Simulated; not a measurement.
**NiO2: from a guess to a relaxed structure**

Where does this trial cell of NiO2 go when cell and atoms are let free?

Method: DFT PBE, scalar-relativistic, plane waves, PAW.

## Step 1: The system as given

Symmetry: R-3m, No. 166, trigonal system. Conventional cell: a = 2.804 Å, b = 2.804 Å, c = 20.923 Å, α = 90.00°, β = 90.00°, γ = 120.00°. Around Ni (site symmetry -3m) lie 6 O at 1.88 Å. Around O (site symmetry 3m) lie 3 Ni at 1.88 Å.

Coordinates:

```
Ni O
1.0
     1.40213    0.80952    6.97429
    -1.40213    0.80952    6.97429
     0.00000   -1.61904    6.97429
Ni O
1 2
Direct
  0.00000 0.00000 0.00000
  0.62121 0.62121 0.62121
  0.37879 0.37879 0.37879
```

The start is a polymorph listed in a database, not an invented cell.

## Step 2: Probe: one point on a coarse mesh

The input, input.yaml:

```yaml
crystal:
  lattice:
    - [1.4021289, 0.8095195, 6.97429466]
    - [-1.4021289, 0.8095195, 6.97429466]
    - [0.0, -1.619039, 6.97429466]
  atoms:
    - { symbol: Ni, position: [0.0, 0.0, 0.0], spin: 2.0 }
    - { symbol: O, position: [0.62121099, 0.62121099, 0.62121099] }
    - { symbol: O, position: [0.37878901, 0.37878901, 0.37878901] }
basis:
  ecutwfc: 420
kpoints:
  mp_grid: { grid: [6, 6, 6] }
hamiltonian:
  xc: pbe
scf:
  occupations: { method: gaussian, width: 0.1 }
  lower_state_search: "off"
output:
  forces: true
  stress: true
  eigenvalues: true
  populations: true
magnetization:
  spin_polarized: true
```

Started as:

```console
> dft run input.yaml --threads 1 --pin off --max-ram 2560MiB --backend cpu --events-out ev --progress --plain --runs-dir out
```

Standard output (excerpt; [...] marks lines left out):

```text
[...]
SCF converged after 15 iterations
Magnetization: 0.0000 μB (15.0000 up, 15.0000 down)
Absolute magnetization: 0.0000 μB (∫|ρ↑−ρ↓|, with the PAW one-centre terms)
Spin contamination: 0.0000 ħ² per cell (⟨S²⟩ above its minimum at these occupations)
Per-site moments (μB) at R_I (Å): [(1.3199274194830365e-7, 0.7745570091713413), (1.1933784194190203e-7, 0.7745570091713413), (1.1933784194368802e-7, 0.7745570091713417)]
Free energy (F): -6971.761561 eV
[...]
E sigma→0 (E₀):  -6971.761561 eV
Fermi energy:    2.623931 eV
[...]
--- Forces (eV/Å), atoms counted from 1 ---
  atom   1  Ni     0.00000000     0.00000000     0.00000000
  atom   2  O      0.00000000     0.00000000     0.03178154
  atom   3  O     -0.00000000    -0.00000000    -0.03178154
[...]
--- Stress (GPa, compression-positive) ---
        1.380518      -0.000000      -0.000000
       -0.000000       1.380518      -0.000000
       -0.000000      -0.000000      -0.231845
  P = ⅓ Tr σ = 0.8431 GPa (8.431 kbar)
--- Band table (eV; the first three rows and the last of 64) ---
  k-point 0 ↑: bands = ["-102.1006", "-62.5287", "-62.5287", "-62.2640", "-17.3973", "-15.1392", "-3.3097", "-3.3097", "-3.3060", "-0.0097", "-0.0097", "0.7360", "1.0346", "1.0346", "1.8070", "4.3328", "4.3328", "8.8216", "12.3289", "12.4481"]
[...]
--- Löwdin populations: 3 sites ---
  site symbol       q [e]    m [muB]
     0     Ni     16.7328    -0.0000
     1      O      6.5747     0.0000
     2      O      6.5747     0.0000
  spilling = 0.003927 (of n_electrons = 30.000000)
```

Wall time 6.5 s (1 thread of Arm Neoverse V2, shared host); peak memory 0.32 GiB.

By site:

```csv
atom,Löwdin electrons
Ni1,16.73
O2,6.57
O3,6.57
```

Read-out: pressure 0.8 GPa, largest force 0.03 eV/Å, gap on this mesh 1.45 eV. The relaxation goes to the converged mesh at once.

(Continued in part 2 of 2.)
